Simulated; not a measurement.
# GeAs (sextet): one geometry, many settings

Aim: run GeAs (sextet) at one geometry under a spread of methods and options, and see what each costs and gives.

Method: the settings change from run to run; program: unnamed code, Gaussian basis.

15 further runs of the same task are left out: 4 that didn't finish, 11 set aside as unsound or not needed. Runs told in other sessions of the task aren't counted.

## (1) The geometry

The geometry is a PBE0/def2-TZVP stationary point (not a proven minimum) of the parent state, kept for this charge and spin. No spin-orbit coupling is included. The filled d shell of Ge, As may be among the frozen orbitals whatever the setting's name suggests.

2 atoms, charge 0, spin multiplicity 6.

Atoms are counted from 1 here; the program's logs count them from 0.

Bond lengths: Ge1–As2 2.531 Å.

## (2) CCSDT on ROHF/STO-3G

Contents of in.yaml:

```yaml
crystal:
  periodic: [false, false, false]
  atoms:
    - {symbol: Ge, position_ang: [0.000000, 0.000000, 0.000000]}
    - {symbol: As, position_ang: [0.000000, 0.000000, 2.531100]}
basis:
  gaussian: {orbitals: STO-3G}
magnetization: {spin_polarized: false, initial_magnetization: 5}
correlation: {method: ccsdt, electrons: valence, diis_vectors: 4}
scf: {lower_state_search: off}
output: {forces: true}
```

Started as:

```console
$ dft run in.yaml --threads 1 --pin off --events-out ev --progress --plain --max-ram 2393MiB
```

Log, shortened:

```text
Functional definition: HF
  name "HF"
  cite "Fock, Z. Phys. 61, 126 (1930) doi:10.1007/BF01340294"
  parent pbe
[...]
417 factors; integrals over basis functions are off by at most 3.6e-8 eV
[...]
mean field -115945.46892979 eV, -4260.9173925084 hartree, gradient 1.4e-6 eV, S^2 8.750000; 0 other end points of the search recorded, 0 dependent functions left out
18 core orbitals not correlated: weight in the atoms' cores, before any rotation towards them, 1.000 or more for the frozen orbitals, at most 0.000 for the correlated occupied ones
reference -115945.46892979 eV, -4260.9173925084 hartree; 17, 12 occupied and 1, 6 virtual orbitals, 417 factors
second order -0.33854173 eV of doubles, -0.04037841 eV of singles
cycle   1  -0.52184747 eV  change   -1.4e-1 eV  update   4.6e-2
[...]
cycle  26  -0.64635800 eV  change   -5.1e-9 eV  update   7.2e-7
[...]
Total energy: -115946.11528779 eV, -4260.9411457267 hartree
Atom 0 at     0.000000     0.000000     0.000000 Å, force     0.000000    -0.000000    -0.064694 eV/Å
Atom 1 at     0.000000     0.000000     2.531100 Å, force    -0.000000    -0.000000     0.064694 eV/Å
Dipole moment:     0.000000     0.000000     0.113477 e Å
Checks for a lower state left out: starts, cluster_reference, orbital_swaps, neighbouring_geometries, increment
```

It took 4.9 s on 1 thread of Arm Neoverse V1, shared host.

From the report: correlation -0.6464 eV; T1 0.008; largest double amplitude 0.14.

## (3) NEVPT2(13,9)/6-31G

Contents of in.yaml:

```yaml
crystal:
  periodic: [false, false, false]
  atoms:
    - {symbol: Ge, position_ang: [0.000000, 0.000000, 0.000000]}
    - {symbol: As, position_ang: [0.000000, 0.000000, 2.531100]}
basis:
  gaussian: {orbitals: 6-31G}
magnetization: {spin_polarized: false, initial_magnetization: 5}
correlation: {method: sc_nevpt2, electrons: valence, active_space: {window: {electrons: 13, orbitals: 9}, states: [{multiplicity: 6, weights: [0.5, 1, 1]}]}}
output: {forces: true}
```

Launched as before.

Log, shortened:

```text
Functional definition: HF
  name "HF"
  cite "Fock, Z. Phys. 61, 126 (1930) doi:10.1007/BF01340294"
  parent pbe
[...]
847 factors; integrals over basis functions are off by at most 4.3e-8 eV
[...]
mean field -117249.01370805 eV, -4308.8217795348 hartree, gradient 4.0e-6 eV, S^2 8.750000; 0 other end points of the search recorded, 0 dependent functions left out
reference -117249.01370805 eV, -4308.8217795348 hartree; 35, 30 occupied and 23, 28 virtual orbitals, 847 factors
state -117248.60081307 eV, -4308.8066059243 hartree
state -117244.41116954 eV, -4308.6526393646 hartree
state -117244.41105706 eV, -4308.6526352308 hartree
state -117248.60081307 eV, -4308.8066059243 hartree; corrected -117258.01241830 eV, -4309.1524760369 hartree
state -117244.41116954 eV, -4308.6526393646 hartree; corrected -117253.49419376 eV, -4308.9864343478 hartree
state -117244.41105706 eV, -4308.6526352308 hartree; corrected -117253.49158262 eV, -4308.9863383902 hartree
WARN: 2 active orbitals are nearly empty or full. The corrections depend on them more than the energy does, and are more stable in an active space without them
[...]
Total energy: -117254.39679421 eV, -4309.0196043026 hartree
Atom 0 at     0.000000     0.000000     0.000000 Å, force     0.000000     0.000000     0.077644 eV/Å
Atom 1 at     0.000000     0.000000     2.531100 Å, force    -0.000000    -0.000000    -0.077644 eV/Å
Dipole moment:     0.000000     0.000000    -0.220609 e Å
```

Wall time 20 s (1 thread of Arm Neoverse V1, shared host).

From the report: 60 determinants; active occupations (of the averaged states) 2.00, 2.00, 2.00, 1.40, 1.40, 1.20, 1.00, 1.00, 1.00. The report marks this result as in doubt.

## (4) CCSD(T)/6-31G

Contents of in.yaml:

```yaml
crystal:
  periodic: [false, false, false]
  atoms:
    - {symbol: Ge, position_ang: [0.000000, 0.000000, 0.000000]}
    - {symbol: As, position_ang: [0.000000, 0.000000, 2.531100]}
basis:
  gaussian: {orbitals: 6-31G}
magnetization: {spin_polarized: false, initial_magnetization: 5}
hamiltonian: {xc: {name: PBE0}}
correlation: {method: ccsd_t, electrons: outside_noble_gas}
```

Same command.

Log, shortened:

```text
Functional definition: PBE0
  name "PBE0"
  cite "Adamo & Barone, J. Chem. Phys. 110, 6158 (1999) doi:10.1063/1.478522"
  cite "Perdew, Burke & Ernzerhof, Phys. Rev. Lett. 77, 3865 (1996) doi:10.1103/PhysRevLett.77.3865"
  parent pbe
[...]
507 factors; integrals over basis functions are off by at most 5.4e-4 eV
[...]
mean field -117321.92375489 eV, -4311.5011743361 hartree, gradient 7.0e-6 eV, S^2 8.750000; 0 other end points of the search recorded, 0 dependent functions left out
28 core orbitals not correlated: weight in the atoms' cores, before any rotation towards them, 0.999 or more for the frozen orbitals, at most 0.000 for the correlated occupied ones
reference -117248.80724211 eV, -4308.8141920517 hartree; 7, 2 occupied and 23, 28 virtual orbitals, 507 factors
second order -1.14182119 eV of doubles, -0.13857418 eV of singles
cycle   1  -1.52264693 eV  change   -2.4e-1 eV  update   4.8e-2
[...]
cycle  10  -1.64363298 eV  change   -2.4e-6 eV  update   5.2e-6
perturbative correction -0.02330803 eV, -0.0008565545 hartree
Total energy: -117250.47418312 eV, -4308.8754510040 hartree
```

It took 3 s on 1 thread of Arm Neoverse V1, shared host.

From the report: correlation -1.6669 eV; T1 0.020; largest double amplitude 0.10. The orbitals are Kohn-Sham ones, so correlation energy and T1 don't compare with those on Hartree-Fock orbitals.

## (5) CCSD on ROHF/cc-pVTZ

Contents of in.yaml:

```yaml
crystal:
  periodic: [false, false, false]
  atoms:
    - {symbol: Ge, position_ang: [0.000000, 0.000000, 0.000000]}
    - {symbol: As, position_ang: [0.000000, 0.000000, 2.531100]}
basis:
  gaussian: {orbitals: cc-pVTZ}
magnetization: {spin_polarized: false, initial_magnetization: 5}
correlation: {method: ccsd, electrons: outside_noble_gas, diis_vectors: 1}
accuracy: high
scf: {omitted_lower_state_checks: [cluster_reference]}
output: {forces: true}
```

Launched as before.

Log, shortened:

```text
Functional definition: HF
  name "HF"
  cite "Fock, Z. Phys. 61, 126 (1930) doi:10.1007/BF01340294"
  parent pbe
[...]
1099 factors; integrals over basis functions are off by at most 4.5e-9 eV
[...]
mean field -117269.58706330 eV, -4309.5778363953 hartree, gradient 1.6e-8 eV, S^2 8.750000; 0 other end points of the search recorded, 0 dependent functions left out
28 core orbitals not correlated: weight in the atoms' cores, before any rotation towards them, 1.000 or more for the frozen orbitals, at most 0.000 for the correlated occupied ones
reference -117269.58706330 eV, -4309.5778363953 hartree; 7, 2 occupied and 51, 56 virtual orbitals, 1099 factors
second order -3.82593873 eV of doubles, -0.06686787 eV of singles
cycle   1  -4.40197344 eV  change   -5.1e-1 eV  update   5.7e-2
[...]
cycle  30  -4.55913743 eV  change   1.6e-10 eV  update  7.4e-10
[...]
Total energy: -117274.14620074 eV, -4309.7453816057 hartree
Atom 0 at     0.000000     0.000000     0.000000 Å, force    -0.000000    -0.000000    -1.429604 eV/Å
Atom 1 at     0.000000     0.000000     2.531100 Å, force     0.000000     0.000000     1.429604 eV/Å
Dipole moment:    -0.000000    -0.000000     0.355674 e Å
Checks for a lower state left out: cluster_reference
```

It took 26 s on 1 thread of Arm Neoverse V1, shared host; peak memory 0.44 GiB.

From the report: correlation -4.5591 eV; T1 0.016; largest double amplitude 0.07.

## (6) CCSDT(Q)/B on UHF/cc-pVDZ

Contents of in.yaml:

```yaml
crystal:
  periodic: [false, false, false]
  atoms:
    - {symbol: Ge, position_ang: [0.000000, 0.000000, 0.000000]}
    - {symbol: As, position_ang: [0.000000, 0.000000, 2.531100]}
basis:
  gaussian: {orbitals: cc-pVDZ, point_charges: [{charge: 0.50, position_ang: [4.352, 0.143, -0.378]}]}
magnetization: {spin_polarized: true, initial_magnetization: 5}
correlation: {method: ccsdt_q_b, electrons: outside_noble_gas}
scf: {lower_state_search: off}
output: {forces: true}
```

Same command.

Log, shortened:

```text
Functional definition: HF
  name "HF"
  cite "Fock, Z. Phys. 61, 126 (1930) doi:10.1007/BF01340294"
  parent pbe
[...]
1049 factors; integrals over basis functions are off by at most 1.6e-7 eV
[...]
mean field -117265.99179796 eV, -4309.4457128308 hartree, gradient 6.3e-6 eV, S^2 8.768263; 0 other end points of the search recorded, 0 dependent functions left out
28 core orbitals not correlated: weight in the atoms' cores, before any rotation towards them, 1.000 or more for the frozen orbitals, at most 0.000 for the correlated occupied ones
reference -117265.99179796 eV, -4309.4457128308 hartree; 7, 2 occupied and 19, 24 virtual orbitals, 1049 factors
second order -2.89564909 eV of doubles, -0.00000000 eV of singles
cycle   1  -3.44488656 eV  change   -5.5e-1 eV  update   6.7e-2
[...]
cycle  15  -3.74853915 eV  change    3.2e-8 eV  update   3.6e-7
perturbative correction -0.00592907 eV, -0.0002178893 hartree
[...]
Total energy: -117269.74626617 eV, -4309.5836869929 hartree
Atom 0 at     0.000000     0.000000     0.000000 Å, force     0.098990     0.003253    -1.613862 eV/Å
Atom 1 at     0.000000     0.000000     2.531100 Å, force    -0.035117    -0.001154     1.628737 eV/Å
Dipole moment:    -0.102449    -0.003366     0.448221 e Å
Checks for a lower state left out: starts, cluster_reference, orbital_swaps, neighbouring_geometries, increment
```

Wall time 33 s (1 thread of Arm Neoverse V1, shared host); peak memory 0.38 GiB.

From the report: ⟨S²⟩ of the determinant 8.768 (pure sextet: 8.75); correlation -3.7545 eV; T1 0.014; largest double amplitude 0.10.

## (7) The runs in one table

 † marks a result that the program doubts.

```
                                            level         correlated  functions   energy (eV)   time
                             CCSDT on ROHF/STO-3G            valence         36  -115946.1153  4.9 s
    NEVPT2(13,9)/6-31G (mean of several states) †            valence         58  -117254.3968   20 s
                 CCSD(T)/6-31G (on PBE0 orbitals)  outside noble gas         58  -117250.4742    3 s
                             CCSD on ROHF/cc-pVTZ  outside noble gas         86  -117274.1462   26 s
CCSDT(Q)/B on UHF/cc-pVDZ (beside a point charge)  outside noble gas         54  -117269.7463   33 s
```

## (8) Summary of results

| quantity | value |
| --- | --- |
| runs | 5 |
| quickest | CCSD(T)/6-31G (on PBE0 orbitals), 3 s |
| slowest | CCSDT(Q)/B on UHF/cc-pVDZ (beside a point charge), 33 s |

What this shows: Total energies in different bases, with other cores or another treatment of relativity can't be set against each other. «valence» and «outside noble gas» are the program's key words; the logs give how many orbitals each freezes, and for Ga to Kr the 3d shell needn't follow the word's plain sense. CCSDT(Q)/B on UHF/cc-pVDZ (beside a point charge) took 11 times as long as CCSD(T)/6-31G (on PBE0 orbitals); the jobs differ in more than the method.
